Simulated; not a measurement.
# C2H7Si2 radical: a spread of methods and bases, part 2 of 2

Gaussian basis; the settings change from run to run. Earlier steps stand in the parts before.

## 6. B3LYP/def2-SVP

Set apart from the defaults: restricted open-shell orbitals, finite nuclei, D3(BJ) dispersion.

File in.yaml:

```yaml
crystal:
  periodic: [false, false, false]
  atoms:
    - {symbol: C, position_ang: [-1.036246, 1.907031, 0.261935]}
    - {symbol: C, position_ang: [-0.098458, 1.146265, -0.295849]}
    - {symbol: Si, position_ang: [0.649411, -0.335967, 0.544434]}
    - {symbol: Si, position_ang: [0.034954, -2.278886, -0.589121]}
    - {symbol: H, position_ang: [-1.468380, 2.760623, -0.253008]}
    - {symbol: H, position_ang: [-1.412987, 1.710298, 1.261701]}
    - {symbol: H, position_ang: [0.236317, 1.395642, -1.301775]}
    - {symbol: H, position_ang: [2.136257, -0.211652, 0.584488]}
    - {symbol: H, position_ang: [0.145407, -0.411455, 1.942994]}
    - {symbol: H, position_ang: [0.229641, -2.205210, -2.064714]}
    - {symbol: H, position_ang: [0.649582, -3.533388, -0.070486]}
basis:
  gaussian: {orbitals: def2-SVP, nuclear_model: gaussian}
magnetization: {spin_polarized: false, initial_magnetization: 1}
hamiltonian: {xc: {name: B3LYP}, dispersion: d3bj}
```

On the command line:

```sh
$ dft run in.yaml --threads 4 --pin off --events-out ev --progress --plain --max-ram 10444MiB
```

Output, cut to the lines that bear on the results:

```text
Functional definition: B3LYP
  name "B3LYP"
  cite "Stephens, Devlin, Chabalowski & Frisch, J. Phys. Chem. 98, 11623 (1994) doi:10.1021/j100096a001"
  cite "Becke, Phys. Rev. A 38, 3098 (1988) doi:10.1103/PhysRevA.38.3098"
  cite "Lee, Yang & Parr, Phys. Rev. B 37, 785 (1988) doi:10.1103/PhysRevB.37.785"
  cite "Vosko, Wilk & Nusair, Can. J. Phys. 58, 1200 (1980) doi:10.1139/p80-159"
[...]
987 factors; integrals over basis functions are off by at most 1.2e-3 eV
[...]
mean field -17935.83509028 eV, -659.1297822222 hartree, gradient 6.9e-5 eV, S^2 0.750000; 0 other end points of the search recorded, 0 dependent functions left out
reference -17935.83536607 eV, -659.1297923572 hartree; 24, 23 occupied and 75, 76 virtual orbitals, 987 factors
Total energy: -17936.30124916 eV, -659.1469132451 hartree
```

Wall time 2.1 s (4 threads of Intel Xeon Platinum 8175M at 2.50GHz, shared host).

## 7. B2GP-PLYP/def2-mTZVP

Options: high accuracy.

Changes to in.yaml since step 6:

```diff
@@ -15,4 +15,5 @@
 basis:
-  gaussian: {orbitals: def2-SVP, nuclear_model: gaussian}
-magnetization: {spin_polarized: false, initial_magnetization: 1}
-hamiltonian: {xc: {name: B3LYP}, dispersion: d3bj}
+  gaussian: {orbitals: def2-mTZVP}
+magnetization: {spin_polarized: true, initial_magnetization: 1}
+hamiltonian: {xc: {name: B2GP-PLYP}}
+accuracy: high
```

Launched as before.

Output, cut to the lines that bear on the results:

```text
Functional definition: B2GP-PLYP
  name "B2GP-PLYP"
  cite "Karton, Tarnopolsky, Lamère, Schatz & Martin, J. Phys. Chem. A 112, 12868 (2008) doi:10.1021/jp801805p"
  cite "Becke, Phys. Rev. A 38, 3098 (1988) doi:10.1103/PhysRevA.38.3098"
  cite "Lee, Yang & Parr, Phys. Rev. B 37, 785 (1988) doi:10.1103/PhysRevB.37.785"
[...]
2156 factors; integrals over basis functions are off by at most 7.9e-9 eV
[...]
mean field -17923.97242996 eV, -658.6938374962 hartree, gradient 3.0e-8 eV, S^2 0.754303; 2 other end points of the search recorded, 0 dependent functions left out
12 core orbitals not correlated: weight in the atoms' cores, before any rotation towards them, 1.000 or more for the frozen orbitals, at most 0.000 for the correlated occupied ones
reference -17923.97245363 eV, -658.6938383660 hartree; 12, 11 occupied and 79, 80 virtual orbitals, 2156 factors
second order -13.15359051 eV of doubles, -0.00000000 eV of singles
Total energy: -17928.70774621 eV, -658.8678571587 hartree
```

Run time: 6.5 s. Hardware: 4 threads of Intel Xeon Platinum 8175M at 2.50GHz, shared host; peak memory 0.59 GiB.

⟨S²⟩ 0.754.

## 8. RPA/ANO-RCC-VTZP

Changes to in.yaml since step 7:

```diff
@@ -15,5 +15,5 @@
 basis:
-  gaussian: {orbitals: def2-mTZVP}
+  gaussian: {orbitals: ANO-RCC-VTZP}
 magnetization: {spin_polarized: true, initial_magnetization: 1}
-hamiltonian: {xc: {name: B2GP-PLYP}}
-accuracy: high
+hamiltonian: {xc: {name: HF}}
+correlation: {method: rpa}
```

Launched as before.

Output:

```text
Functional definition: HF
  name "HF"
  cite "Fock, Z. Phys. 61, 126 (1930) doi:10.1007/BF01340294"
  parent pbe
  exchange = exact_x
  correlation = 0
1301 factors; integrals over basis functions are off by at most 1.3e-3 eV
mean field evaluation 1: about -17926.7182 eV, gradient 2.0e1 eV
mean field evaluation 2: about -17926.8226 eV, gradient 2.0e1 eV
mean field evaluation 4: about -17929.8214 eV, gradient 2.7e0 eV
mean field evaluation 8: about -17929.9091 eV, gradient 2.8e-1 eV
mean field evaluation 16: about -17929.9113 eV, gradient 2.2e-6 eV
mean field evaluation 32: about -17929.9077 eV, gradient 8.9e-2 eV
mean field -17929.91127144 eV, -658.9120858952 hartree, gradient 2.2e-6 eV, S^2 0.765849; 4 other end points of the search recorded, 0 dependent functions left out
12 core orbitals not correlated: weight in the atoms' cores, before any rotation towards them, 1.000 or more for the frozen orbitals, at most 0.000 for the correlated occupied ones
reference -17929.91127144 eV, -658.9120858952 hartree; 12, 11 occupied and 202, 203 virtual orbitals, 1301 factors
Total energy: -17949.42625423 eV, -659.6292482849 hartree
Relativity: scalar
```

Wall time 16 s (4 threads of Intel Xeon Platinum 8175M at 2.50GHz, shared host); peak memory 0.75 GiB.

⟨S²⟩ 0.766.

## 9. PBE-QIDH/6-31G*

This run has atoms shaken by 0.08 Å.

File in.yaml:

```yaml
crystal:
  periodic: [false, false, false]
  atoms:
    - {symbol: C, position_ang: [-0.989133, 2.025220, 0.295024]}
    - {symbol: C, position_ang: [-0.248627, 1.193339, -0.253334]}
    - {symbol: Si, position_ang: [0.660025, -0.248097, 0.485566]}
    - {symbol: Si, position_ang: [-0.122493, -2.157387, -0.539212]}
    - {symbol: H, position_ang: [-1.494677, 2.782519, -0.212741]}
    - {symbol: H, position_ang: [-1.528574, 1.781322, 1.202918]}
    - {symbol: H, position_ang: [0.401305, 1.494376, -1.301100]}
    - {symbol: H, position_ang: [2.258678, -0.337786, 0.660388]}
    - {symbol: H, position_ang: [0.259700, -0.425514, 1.973860]}
    - {symbol: H, position_ang: [0.271076, -2.300024, -2.026776]}
    - {symbol: H, position_ang: [0.705147, -3.341537, -0.038798]}
basis:
  gaussian: {orbitals: "6-31G*"}
magnetization: {spin_polarized: true, initial_magnetization: 1}
hamiltonian: {xc: {name: PBE-QIDH}}
output: {forces: true}
```

Same command.

Output, cut to the lines that bear on the results:

```text
Functional definition: PBE-QIDH
  name "PBE-QIDH"
  cite "Brémond, Sancho-García, Pérez-Jiménez & Adamo, J. Chem. Phys. 141, 031101 (2014) doi:10.1063/1.4890314"
  cite "Perdew, Burke & Ernzerhof, Phys. Rev. Lett. 77, 3865 (1996) doi:10.1103/PhysRevLett.77.3865"
[...]
840 factors; integrals over basis functions are off by at most 9.0e-4 eV
[...]
mean field -17918.45316316 eV, -658.4910081822 hartree, gradient 6.0e-6 eV, S^2 0.754618; 0 other end points of the search recorded, 0 dependent functions left out
12 core orbitals not correlated: weight in the atoms' cores, before any rotation towards them, 1.000 or more for the frozen orbitals, at most 0.000 for the correlated occupied ones
reference -17918.45317453 eV, -658.4910086003 hartree; 12, 11 occupied and 58, 59 virtual orbitals, 840 factors
second order -12.54862445 eV of doubles, -0.00000000 eV of singles
[...]
Atom 1 at    -0.248627     1.193339    -0.253334 Å, force     8.576532    -3.156388    -5.786341 eV/Å
Atom 2 at     0.660025    -0.248097     0.485566 Å, force     0.607566    -0.955912     2.149618 eV/Å
Atom 3 at    -0.122493    -2.157387    -0.539212 Å, force     1.410487    -1.204438    -1.045601 eV/Å
Atom 4 at    -1.494677     2.782519    -0.212741 Å, force    -0.175901     1.776167    -0.921713 eV/Å
Atom 5 at    -1.528574     1.781322     1.202918 Å, force     0.433585     0.016028     0.508770 eV/Å
Atom 6 at     0.401305     1.494376    -1.301100 Å, force    -2.524699    -0.696725     2.606035 eV/Å
Atom 7 at     2.258678    -0.337786     0.660388 Å, force    -1.708737     0.558890    -0.715042 eV/Å
Atom 8 at     0.259700    -0.425514     1.973860 Å, force     0.066185     0.221390    -0.969152 eV/Å
Atom 9 at     0.271076    -2.300024    -2.026776 Å, force    -0.577402     0.403583     0.696256 eV/Å
Atom 10 at     0.705147    -3.341537    -0.038798 Å, force    -0.630332     0.398030     0.160945 eV/Å
Dipole moment:    -0.142401     0.316210    -0.039669 e Å
```

Wall time 4.7 s (4 threads of Intel Xeon Platinum 8175M at 2.50GHz, shared host).

Largest force 10.817 eV/Å, dipole 1.68 D, ⟨S²⟩ 0.755.

## 10. B3LYP5/cc-pVTZ-DK

Options: relativity set to scalar.

File in.yaml:

```yaml
crystal:
  periodic: [false, false, false]
  atoms:
    - {symbol: C, position_ang: [-1.036246, 1.907031, 0.261935]}
    - {symbol: C, position_ang: [-0.098458, 1.146265, -0.295849]}
    - {symbol: Si, position_ang: [0.649411, -0.335967, 0.544434]}
    - {symbol: Si, position_ang: [0.034954, -2.278886, -0.589121]}
    - {symbol: H, position_ang: [-1.468380, 2.760623, -0.253008]}
    - {symbol: H, position_ang: [-1.412987, 1.710298, 1.261701]}
    - {symbol: H, position_ang: [0.236317, 1.395642, -1.301775]}
    - {symbol: H, position_ang: [2.136257, -0.211652, 0.584488]}
    - {symbol: H, position_ang: [0.145407, -0.411455, 1.942994]}
    - {symbol: H, position_ang: [0.229641, -2.205210, -2.064714]}
    - {symbol: H, position_ang: [0.649582, -3.533388, -0.070486]}
basis:
  gaussian: {orbitals: cc-pVTZ-DK}
magnetization: {spin_polarized: true, initial_magnetization: 1}
hamiltonian: {xc: {name: B3LYP5}, pseudopotentials: {relativity: scalar}}
```

The command is unchanged.

Output, cut to the lines that bear on the results:

```text
Functional definition: B3LYP5
  name "B3LYP5"
  cite "Stephens, Devlin, Chabalowski & Frisch, J. Phys. Chem. 98, 11623 (1994) doi:10.1021/j100096a001"
  cite "Becke, Phys. Rev. A 38, 3098 (1988) doi:10.1103/PhysRevA.38.3098"
  cite "Lee, Yang & Parr, Phys. Rev. B 37, 785 (1988) doi:10.1103/PhysRevB.37.785"
  cite "Vosko, Wilk & Nusair, Can. J. Phys. 58, 1200 (1980) doi:10.1139/p80-159"
[...]
1320 factors; their error is unknown
[...]
mean field -17973.10160407 eV, -660.4993013439 hartree, gradient 4.6e-5 eV, S^2 0.753082; 0 other end points of the search recorded, 0 dependent functions left out
reference -17973.10189316 eV, -660.4993119677 hartree; 24, 23 occupied and 202, 203 virtual orbitals, 1320 factors
Total energy: -17973.10189316 eV, -660.4993119677 hartree
Relativity: scalar
```

Wall time 4.8 s (4 threads of Intel Xeon Platinum 8175M at 2.50GHz, shared host); peak memory 0.72 GiB.

⟨S²⟩ 0.753.

## 11. All runs side by side

| level | charge | multiplicity | geometry | functions | energy (eV) | time |
| --- | --- | --- | --- | --- | --- | --- |
| B97M-V/def2-SVPD | 0 | 2 | scaled | 144 | -17930.141 | 9 s |
| PBE-QIDH/cc-pVTZ-DK | -1 | 1 | shaken | 226 | -17962.494 | 39 s |
| B2PLYP/def2-TZVPD | -1 | 1 | relaxed | 223 | -17934.596 | 39 s |
| HSE06/aug-cc-pVDZ | 0 | 2 | relaxed | 163 | -17931.688 | 2.7 s |
| B3LYP/def2-SVP | 0 | 2 | relaxed | 99 | -17936.301 | 2.1 s |
| B2GP-PLYP/def2-mTZVP | 0 | 2 | relaxed | 103 | -17928.708 | 6.5 s |
| RPA/ANO-RCC-VTZP | 0 | 2 | relaxed | 226 | -17949.426 | 16 s |
| PBE-QIDH/6-31G* | 0 | 2 | shaken | 82 | -17922.636 | 4.7 s |
| B3LYP5/cc-pVTZ-DK | 0 | 2 | relaxed | 226 | -17973.102 | 4.8 s |

## 12. Outcome

This closing draws on all 2 parts.

| quantity | value |
| --- | --- |
| runs | 9 |
| quickest | B3LYP/def2-SVP, 2.1 s |
| slowest | B2PLYP/def2-TZVPD, 39 s |
| spread of total energies, same state and geometry | 44.4 eV |

In words: B2PLYP/def2-TZVPD took 18 times as long as B3LYP/def2-SVP. The jobs differ in tasks and options as well as level. Total energies at one charge and spin differ by 44 eV between levels, so only differences within one level mean anything. Some of these runs are scalar-relativistic and others not, which shifts the totals of all-electron atoms past neon by several eV an atom and more; core potentials, where a basis has them, take the core out of the total altogether.
